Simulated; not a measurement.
**HfO2: relaxing cell and atoms, relaxing the atoms and single point**

Aim: for HfO2, 7 runs in a chain (relaxing cell and atoms, relaxing the atoms and single point).

Method: DFT PBE, scalar-relativistic, plane waves, PAW.

## (1) The structure to begin with

The structure is orthorhombic, space group Pca2_1 (No. 29). The conventional cell has a = 5.219 Å, b = 5.005 Å, c = 5.033 Å, α = 90.00°, β = 90.00°, γ = 90.00°. Hf (site symmetry 1) has 7 O at 2.02 to 2.23 Å as nearest neighbours. O (site symmetry 1) has 3 Hf at 2.02 to 2.13 Å as nearest neighbours. O (site symmetry 1) is surrounded by 4 Hf at 2.11 to 2.23 Å.

Coordinates:

```
Hf O
1.0
     5.21946    0.00000    0.00000
     0.00000    5.00476    0.00000
     0.00000    0.00000    5.03269
Hf O
4 8
Direct
  0.03301 0.26748 0.24144
  0.46699 0.26748 0.74144
  0.53301 0.73252 0.24144
  0.96699 0.73252 0.74144
  0.36787 0.07135 0.37927
  0.13213 0.07135 0.87927
  0.73395 0.46012 0.49229
  0.76605 0.46012 0.99229
  0.26605 0.53988 0.99229
  0.23395 0.53988 0.49229
  0.86787 0.92865 0.37927
  0.63213 0.92865 0.87927
```

The structure rests on an entry of the Materials Project (structure only); cell or positions may have been set otherwise for this series.

## (2) Relaxing cell and atoms: HfO2, no spin

input.yaml

```yaml
crystal:
  lattice:
    - [5.21946336, 0.0, 0.0]
    - [0.0, 5.00476369, 0.0]
    - [0.0, 0.0, 5.03268505]
  atoms:
    - { symbol: Hf, position: [0.033006, 0.26747918, 0.24144035] }
    - { symbol: Hf, position: [0.466994, 0.26747918, 0.74144035] }
    - { symbol: Hf, position: [0.533006, 0.73252082, 0.24144035] }
    - { symbol: Hf, position: [0.966994, 0.73252082, 0.74144035] }
    - { symbol: O, position: [0.36787255, 0.0713546, 0.37926726] }
    - { symbol: O, position: [0.13212745, 0.0713546, 0.87926726] }
    - { symbol: O, position: [0.73394852, 0.46011695, 0.49229239] }
    - { symbol: O, position: [0.76605148, 0.46011695, 0.99229239] }
    - { symbol: O, position: [0.26605148, 0.53988305, 0.99229239] }
    - { symbol: O, position: [0.23394852, 0.53988305, 0.49229239] }
    - { symbol: O, position: [0.86787255, 0.9286454, 0.37926726] }
    - { symbol: O, position: [0.63212745, 0.9286454, 0.87926726] }
scf:
  occupations: { method: fixed }
output:
  forces: true
  stress: true
  eigenvalues: true
hamiltonian:
  xc: pbe
kpoints:
  mp_grid: { grid: [4, 4, 4] }
relax:
  f_tol: 0.003
  cell: { stress_tol: 0.03 }
```

On the command line:

```console
$ dft run input.yaml --threads 8 --pin off --max-ram 28672MiB --backend cpu --events-out ev --progress --plain --runs-dir out
```

Standard output:

```text
Warning: RAYON_NUM_THREADS=8 ignored (pool sized by the plan → 8); use --threads N
Engine: dft, x86_64-unknown-linux-gnu
Pseudopotentials: kind: paw
Pseudopotential: Hf, paw, valence charge 26, recommended cutoff 420 eV (normal), Hf.paw
Pseudopotential: O, paw, valence charge 6, recommended cutoff 420 eV (normal), O.paw
Functional definition: PBE
  parameter kappa = 0.804
  parameter beta = 0.06672455060314922
  exchange = pbe_x(kappa = kappa, mu = beta*pi^2/3)
  correlation = pbe_c(beta = beta)
Crystal: 12 atoms, lattice volume = 131.465 Å³
Basis set: ecut = 420 eV, 2577 PW (Γ), exchange–correlation on 72×72×72 points (8 copies of the dense FFT grid, shifted against one another)
Bands: 92, of which v1, the nominal top of the filled ones, is band 76 counted from 1 (75 counted from 0)
Symmetry: 4 space group operations
Space group: Pca21 (ITA 29), of the structure as read, at distance tolerance 5.1e-5 Å
k-points: 27 of 64 (time reversal used)
Non-local potential: Hf, projectors of the file, l = 0: 3, l = 1: 2, l = 2: 2, l = 3: 3
Non-local potential: O, projectors of the file, l = 0: 2, l = 1: 2, l = 2: 1
PAW form: soft (Blöchl's): semilocal exchange-correlation on the pseudo side does not see the compensation charge
PAW one-centre angular grid: Hf, 590 points (default); XC on 64 Gauss nodes
PAW one-centre angular grid: O, 110 points (default); XC on 64 Gauss nodes
Initial density: superposition of atomic densities (neutral atoms: chi_scale 0, normalization atom), corrected by the library's trained network
Initial wavefunctions: pseudopotential atomic-orbital guess
Functional: x = pbe(κ = 0.804, μ = 0.2195149727645171), c = pbe(β = 0.06672455060314922)
SCF iter   1: F=—  HF=-67446.244034 eV  |F-HF|=—  |Δ(HF+E_count)|=         —  Δρ=3.55e-3  dr2=1.16e-2  ethr=1.77e-3  ⟨swp⟩=4.1  Hψ=6889  notcnv=0  defer=274
preconditioner: auto → Resta (q_TF=auto, 2.795 Å⁻¹)  ε∞=5.5  [insulator: Δε(μ)=4.545 eV  Ē_g=18.278 eV  n_scr=52 (ndim 8)  ℏωp=38.9 eV  f_vac=0.038  ε∞_Penn≈5.5]
SCF iter   2: F=—  HF=-67446.243912 eV  |F-HF|=—  |Δ(HF+E_count)|=   1.22e-4  Δρ=1.68e-3  dr2=1.50e-3  ethr=7.64e-6  ⟨swp⟩=2.0  Hψ=4557  notcnv=0  defer=374
SCF iter   3: F=—  HF=-67446.244482 eV  |F-HF|=—  |Δ(HF+E_count)|=   5.70e-4  Δρ=7.83e-4  dr2=4.70e-4  ethr=9.86e-7  ⟨swp⟩=2.0  Hψ=2903  notcnv=0  defer=374
SCF iter   4: F=—  HF=-67446.244728 eV  |F-HF|=—  |Δ(HF+E_count)|=   2.46e-4  Δρ=1.39e-4  dr2=2.87e-5  ethr=3.09e-7  ⟨swp⟩=2.0  Hψ=3923  notcnv=0  defer=374
SCF iter   5: F=—  HF=-67446.244989 eV  |F-HF|=—  |Δ(HF+E_count)|=   2.60e-4  Δρ=8.54e-5  dr2=7.69e-6  ethr=1.89e-8  ⟨swp⟩=2.0  Hψ=4275  notcnv=0  defer=258
SCF iter   6: F=—  HF=-67446.244987 eV  |F-HF|=—  |Δ(HF+E_count)|=   1.49e-6  Δρ=3.47e-5  dr2=1.60e-6  ethr=5.06e-9  ⟨swp⟩=2.0  Hψ=3518  notcnv=0  defer=258
SCF iter   7: F=—  HF=-67446.244988 eV  |F-HF|=—  |Δ(HF+E_count)|=   4.33e-7  Δρ=1.03e-5  dr2=1.40e-7  ethr=1.05e-9  ⟨swp⟩=2.0  Hψ=3846  notcnv=0  defer=258
SCF iter   8: F=-67446.244988 eV  HF=-67446.244988 eV  |F-HF|=8.09e-9  |Δ(HF+E_count)|=   1.26e-8  Δρ=3.14e-6  dr2=1.36e-8  ethr=6.58e-11  ⟨swp⟩=11.3  Hψ=11600  notcnv=0
SCF 1 converged in 8 iterations: F = -67446.244988 eV  dr2 = 1.36e-8
relax step   1: F+E_penalty+E_count = -67446.24498756 eV  Δ(F+E_penalty+E_count) = +0.000e0 eV  max|allowed force component| = 8.949e-2 eV/Å  Δτ_max = 0.0000 Å  P = +9.757 GPa  Ω = 131.465 Å³  (8 SCF iters, dr2 threshold 1.00e-7 eV, accepted)
[... from here on, the SCF cycles and remarks between the steps are left out ...]
relax step   2: F+E_penalty+E_count = -67446.35370566 eV  Δ(F+E_penalty+E_count) = -1.087e-1 eV  max|allowed force component| = 5.125e-2 eV/Å  Δτ_max = 0.0074 Å  P = -1.857 GPa  Ω = 137.381 Å³  energy of the carried Pulay correction = -2.992e-2 eV  (7 SCF iters, dr2 threshold 1.20e-6 eV, accepted)
relax step   3: F+E_penalty+E_count = -67446.36468407 eV  Δ(F+E_penalty+E_count) = -1.098e-2 eV  max|allowed force component| = 3.570e-2 eV/Å  Δτ_max = 0.0049 Å  P = -0.141 GPa  Ω = 136.459 Å³  energy of the carried Pulay correction = -2.535e-2 eV  (6 SCF iters, dr2 threshold 1.20e-6 eV, accepted)
relax step   4: F+E_penalty+E_count = -67446.36266051 eV  Δ(F+E_penalty+E_count) = +2.024e-3 eV  max|allowed force component| = 7.630e-2 eV/Å  Δτ_max = 0.0172 Å  P = -0.081 GPa  Ω = 136.667 Å³  energy of the carried Pulay correction = -2.638e-2 eV  (6 SCF iters, dr2 threshold 2.40e-7 eV, rejected (line search))
relax step   5: F+E_penalty+E_count = -67446.36596167 eV  Δ(F+E_penalty+E_count) = -1.278e-3 eV  max|allowed force component| = 1.988e-2 eV/Å  Δτ_max = 0.0084 Å  P = +0.155 GPa  Ω = 136.418 Å³  energy of the carried Pulay correction = -2.514e-2 eV  (10 SCF iters, accepted)
relax step   6: F+E_penalty+E_count = -67446.36599395 eV  Δ(F+E_penalty+E_count) = -3.228e-5 eV  max|allowed force component| = 2.377e-2 eV/Å  Δτ_max = 0.0164 Å  P = -0.022 GPa  Ω = 136.663 Å³  energy of the carried Pulay correction = -2.636e-2 eV  (6 SCF iters, dr2 threshold 4.05e-7 eV, accepted)
relax step   7: F+E_penalty+E_count = -67446.36621128 eV  Δ(F+E_penalty+E_count) = -2.173e-4 eV  max|allowed force component| = 1.082e-3 eV/Å  Δτ_max = 0.0028 Å  P = -0.002 GPa  Ω = 136.642 Å³  energy of the carried Pulay correction = -2.626e-2 eV  (6 SCF iters, dr2 threshold 3.53e-8 eV, accepted)
relax step   8: F+E_penalty+E_count = -67446.39839600 eV  Δ(F+E_penalty+E_count) = -3.218e-2 eV  max|allowed force component| = 2.978e-3 eV/Å  Δτ_max = 0.0000 Å  P = +0.387 GPa  Ω = 136.642 Å³  stress off target by 3.99e-1 GPa  SCF on the basis re-selected at this cell (its energy is not comparable with the rows above)  (8 SCF iters)
relax step   9: F+E_penalty+E_count = -67446.39749791 eV  Δ(F+E_penalty+E_count) = +8.981e-4 eV  max|allowed force component| = 1.193e-3 eV/Å  Δτ_max = 0.0020 Å  P = +0.019 GPa  Ω = 136.881 Å³  energy of the carried Pulay correction = -1.194e-3 eV  (4 SCF iters, dr2 threshold 3.97e-7 eV, accepted)
relax step  10: F+E_penalty+E_count = -67446.39848781 eV  Δ(F+E_penalty+E_count) = -9.899e-4 eV  max|allowed force component| = 1.038e-3 eV/Å  Δτ_max = 0.0000 Å  P = +0.025 GPa  Ω = 136.881 Å³  stress off target by 2.78e-2 GPa  SCF on the basis re-selected at this cell (its energy is not comparable with the rows above)  (7 SCF iters)
basis re-selected at this cell: Δ(F+E_penalty+E_count) = -9.899e-4 eV, ΔP = +0.006 GPa vs the last step (what re-selecting the basis moved, of the pressure what is left beyond the Pulay correction that the steps carried, after the strain that the cell walked since its last selection, with what the two solves' SCF thresholds leave and, on support functions, any second-order correction that the steps lacked; it is no measure of the basis error at this ecutwfc). This SCF's stress stands 2.78e-2 GPa from its target on what of the cell is left free (relax.cell.stress_tol is 3.00e-2 GPa) and its largest allowed force component is 1.04e-3 eV/Å (relax.f_tol is 3.00e-3 eV/Å): within both
SCF converged after 7 iterations
Free energy (F): -67446.398488 eV
Harris-Foulkes:  -67446.398488 eV  (|F-HF|=0.00e0)
Internal energy: -67446.398488 eV  (E = F + TS)
E sigma→0 (E₀):  -67446.398488 eV
Fermi energy:    14.475909 eV
--- Per-component energies (eV) ---
  E_band       = 48.848777
  E_kinetic    = 3083.618474
  E_local      = -23826.605745  (includes V_loc(G=0)·N_el)
  E_nonlocal   = -4588.626962
  E_hartree    = 10890.695386
  E_xc         = -1790.022907
  E_vxc        = -1817.719308  (∫ρ·V_xc dr)
  E_paw        = -28972.323190  (= ΣΔE_a)
  E_vpaw       = 5416.771594  (= ΣTr[D̂ρ^β])
  E_aug_tail   = 0.019796  (compensation charges beyond the density's cutoff)
  E_ewald      = -22243.153339
  E_smearing   = -0.000000  (= −TS)
  E_closure    = -0.000000  (closes the sum)
  Σ components = -67446.398488   (vs F -67446.398488, Δ=0.00e0)
--- Forces (eV/Å), atoms counted from 1 ---
  atom   1  Hf     0.00043695     0.00103785    -0.00057099
  atom   2  Hf    -0.00043695     0.00103785    -0.00057099
  atom   3  Hf     0.00043695    -0.00103785    -0.00057099
  atom   4  Hf    -0.00043695    -0.00103785    -0.00057099
  atom   5  O     -0.00016595     0.00018671     0.00048909
  atom   6  O      0.00016595     0.00018671     0.00048909
  atom   7  O     -0.00031767    -0.00057998     0.00008198
  atom   8  O      0.00031767    -0.00057998     0.00008198
  atom   9  O      0.00031767     0.00057998     0.00008198
  atom  10  O     -0.00031767     0.00057998     0.00008198
  atom  11  O     -0.00016595    -0.00018671     0.00048909
  atom  12  O      0.00016595    -0.00018671     0.00048909
  max |Σ_I F_I| component: 3.55e-7 eV/Å
--- Stress (GPa, compression-positive) ---
        0.027752       0.000000       0.000000
        0.000000       0.023791       0.000000
        0.000000       0.000000       0.023212
  P = ⅓ Tr σ = 0.0249 GPa (0.249 kbar)
--- Band table (eV; the first three rows and the last of 27) ---
  k-point 0: bands = ["-46.0408", "-46.0241", "-46.0239", "-46.0222", "-15.0555", "-15.0304", "-15.0273", "-14.8015", "-14.7659", "-14.7419", "-14.7295", "-14.7275", "-14.7204", "-14.6223", "-14.6175", "-14.6168", "-3.5966", "-2.2510", "-2.0727", "-2.0389", "-1.6264", "-1.5556", "-1.4643", "-1.4294", "4.0728", "4.0756", "4.0796", "4.0808", "4.0827", "4.0860", "4.0868", "4.0879", "4.0891", "4.0929", "4.0954", "4.0964", "4.0978", "4.1015", "4.1037", "4.1046", "4.1084", "4.1087", "4.1100", "4.1140", "4.1199", "4.1237", "4.1240", "4.1275", "4.1455", "4.1570", "4.1583", "4.2325", "9.0547", "9.1323", "9.2822", "9.9193", "10.0871", "10.1356", "11.3687", "11.4169", "11.4710", "11.4871", "11.9623", "12.2640", "12.3415", "12.6223", "12.6772", "12.8644", "13.0819", "13.2540", "13.3510", "13.5102", "13.7837", "14.2910", "14.4033", "14.4759", "19.3086", "19.5567", "19.7117", "20.0520", "20.1393", "20.2968", "20.3142", "20.3373", "20.6549", "21.1006", "21.5524", "21.5958", "21.8610", "21.9045", "22.6290", "22.7392"]
[... 3 lines left out ...]
--- Relaxed structure (8 steps of the walk, 7 accepted, 2 SCFs on fresh bases) ---
  F+E_penalty+E_count = -67446.39848781 eV   max|allowed force component| = 1.038e-3 eV/Å   (the final SCF, on the basis selected at the relaxed cell)
  cell:  # Å, volume = 136.8814 Å³
    - [5.293597862376371, 0.0, 0.0]
    - [0.0, 5.0690867730753375, 0.0]
    - [0.0, 0.0, 5.101098691848614]
  atoms:
    - { symbol: Hf, position: [0.03259761456596558, 0.26630082569874025, 0.24000531872149383] }
    - { symbol: Hf, position: [0.46740238543403445, 0.26630082569874025, 0.7400053187214937] }
    - { symbol: Hf, position: [0.5325976145659657, 0.7336991743012597, 0.24000531872149383] }
    - { symbol: Hf, position: [0.9674023854340346, 0.7336991743012597, 0.7400053187214937] }
    - { symbol: O, position: [0.36541930912647513, 0.06762027888506308, 0.38315209979736203] }
    - { symbol: O, position: [0.13458069087352492, 0.06762027888506308, 0.8831520997973619] }
    - { symbol: O, position: [0.7292211220780654, 0.46279055625499566, 0.4898425814811441] }
    - { symbol: O, position: [0.7707788779219348, 0.46279055625499566, 0.9898425814811441] }
    - { symbol: O, position: [0.27077887792193467, 0.5372094437450045, 0.9898425814811441] }
    - { symbol: O, position: [0.22922112207806536, 0.5372094437450045, 0.4898425814811441] }
    - { symbol: O, position: [0.8654193091264749, 0.932379721114937, 0.38315209979736203] }
    - { symbol: O, position: [0.6345806908735249, 0.932379721114937, 0.8831520997973619] }
```

It took 27 s on 8 threads of Intel Xeon 6975P-C (Granite Rapids), shared host; peak memory 1 GiB.

Step by step:

```
step  energy from step 1 (eV/cell)  largest force component (eV/Å)  pressure (GPa)  volume (Å³)
   1                        0.0000                          0.0895            9.76       131.46
   2                       -0.1087                          0.0512           -1.86       137.38
   3                       -0.1197                          0.0357           -0.14       136.46
   4                       -0.1177                          0.0763           -0.08       136.67
   5                       -0.1210                          0.0199            0.16       136.42
   6                       -0.1210                          0.0238           -0.02       136.66
   7                       -0.1212                          0.0011            0.00       136.64
   8                       -0.1534                          0.0030            0.39       136.64
   9                       -0.1525                          0.0012            0.02       136.88
  10                       -0.1535                          0.0010            0.02       136.88
```

Step 1 is the start. Steps 8, 10 each repeat the geometry before them on a plane-wave basis chosen anew, so the energy can jump there without any move. Step 4 was tried and not accepted.

|  | before | after | change |
| --- | --- | --- | --- |
| a (Å) | 5.219 | 5.294 | +1.4 % |
| b (Å) | 5.005 | 5.069 | +1.3 % |
| c (Å) | 5.033 | 5.101 | +1.4 % |
| volume (Å³/atom) | 10.96 | 11.41 | +4.1 % |
| shortest distance (Å) | 2.025 | 2.045 | +1.0 % |
| space group (0.01 Å) | Pca2_1 | Pca2_1 | same |

Forces and stress were held to the start's 4 operations: a distortion of lower symmetry was not tested.

## (3) Relaxing the atoms


input.yaml

```yaml
crystal:
  lattice:
    - [5.2935978624, 0.0, 0.0]
    - [0.0, 5.0690867731, 0.0]
    - [0.0, 0.0, 5.1010986918]
  atoms:
    - { symbol: Hf, position: [0.033006, 0.23252082, 0.24055965] }
    - { symbol: Hf, position: [0.466994, 0.23252082, 0.74055965] }
    - { symbol: Hf, position: [0.533006, 0.76747918, 0.24055965] }
    - { symbol: Hf, position: [0.966994, 0.76747918, 0.74055965] }
    - { symbol: O, position: [0.26605148, -0.03988305, 0.48970761] }
    - { symbol: O, position: [0.23394852, -0.03988305, 0.98970761] }
    - { symbol: O, position: [0.63212745, 0.5713546, 0.60273274] }
    - { symbol: O, position: [0.86787255, 0.5713546, 1.10273274] }
    - { symbol: O, position: [0.36787255, 0.4286454, 1.10273274] }
    - { symbol: O, position: [0.13212745, 0.4286454, 0.60273274] }
    - { symbol: O, position: [0.76605148, 1.03988305, 0.48970761] }
    - { symbol: O, position: [0.73394852, 1.03988305, 0.98970761] }
scf:
  occupations: { method: fixed }
output:
  forces: true
  stress: true
  eigenvalues: true
hamiltonian:
  xc: pbe
kpoints:
  mp_grid: { grid: [4, 4, 4] }
relax:
  f_tol: 0.003
  max_steps: 60
```

On the command line:

```console
$ dft run input.yaml --threads 8 --pin off --max-ram 28672MiB --backend cpu --events-out ev --progress --plain --runs-dir out
```

Standard output, cut to the lines that bear on the results:

```text
Warning: output.stress: scf.convergence.dr2_threshold = 9e-9 eV (the default of a walk held to its f_tol) is looser than the 1.2e-9 eV advised for a printed stress (1e-10 eV for each atom of the cell: 12). What an SCF threshold leaves in a stress goes as its square root, and in the free [...]
Warning: RAYON_NUM_THREADS=8 ignored (pool sized by the plan → 8); use --threads N
[...]
Pseudopotentials: kind: paw
Pseudopotential: Hf, paw, valence charge 26, recommended cutoff 420 eV (normal), Hf.paw
Pseudopotential: O, paw, valence charge 6, recommended cutoff 420 eV (normal), O.paw
Functional definition: PBE
[...]
Crystal: 12 atoms, lattice volume = 136.881 Å³
Basis set: ecut = 420 eV, 2657 PW (Γ), exchange–correlation on 72×72×72 points (8 copies of the dense FFT grid, shifted against one another)
Bands: 92, of which v1, the nominal top of the filled ones, is band 76 counted from 1 (75 counted from 0)
Symmetry: 4 space group operations
Space group: Pca21 (ITA 29), of the structure as read, at distance tolerance 5.2e-5 Å
[...]
--- Relaxed structure (5 steps of the walk, 5 accepted, 0 SCFs on fresh bases) ---
  F+E_penalty+E_count = -67446.39848613 eV   max|allowed force component| = 1.969e-3 eV/Å
  atoms:
    - { symbol: Hf, position: [0.032642316954473595, 0.233689473607909, 0.24200348556744028] }
    - { symbol: Hf, position: [0.4673576830455264, 0.233689473607909, 0.7420034855674402] }
    - { symbol: Hf, position: [0.5326423169544735, 0.766310526392091, 0.24200348556744028] }
    - { symbol: Hf, position: [0.9673576830455263, 0.766310526392091, 0.7420034855674402] }
    - { symbol: O, position: [0.2707701334337157, -0.03721955145229795, 0.4921653991898417] }
    - { symbol: O, position: [0.2292298665662843, -0.03721955145229795, 0.9921653991898414] }
    - { symbol: O, position: [0.634529772140736, 0.5676181020880762, 0.598831115242718] }
    - { symbol: O, position: [0.8654702278592639, 0.5676181020880762, 1.098831115242718] }
    - { symbol: O, position: [0.3654702278592639, 0.43238189791192394, 1.098831115242718] }
    - { symbol: O, position: [0.13452977214073614, 0.43238189791192394, 0.598831115242718] }
    - { symbol: O, position: [0.7707701334337157, 1.037219551452298, 0.4921653991898417] }
    - { symbol: O, position: [0.7292298665662842, 1.037219551452298, 0.9921653991898414] }
```

It took 11 s on 8 threads of Intel Xeon 6975P-C (Granite Rapids), shared host; peak memory 0.97 GiB.

Step by step:

```csv
step,energy from step 1 (eV/cell),largest force component (eV/Å)
1,0.0000,0.0813
2,-0.0026,0.0534
3,-0.0056,0.0379
4,-0.0067,0.0108
5,-0.0067,0.0020
```

Step 1 is the start.

(Continued in part 2 of 2.)
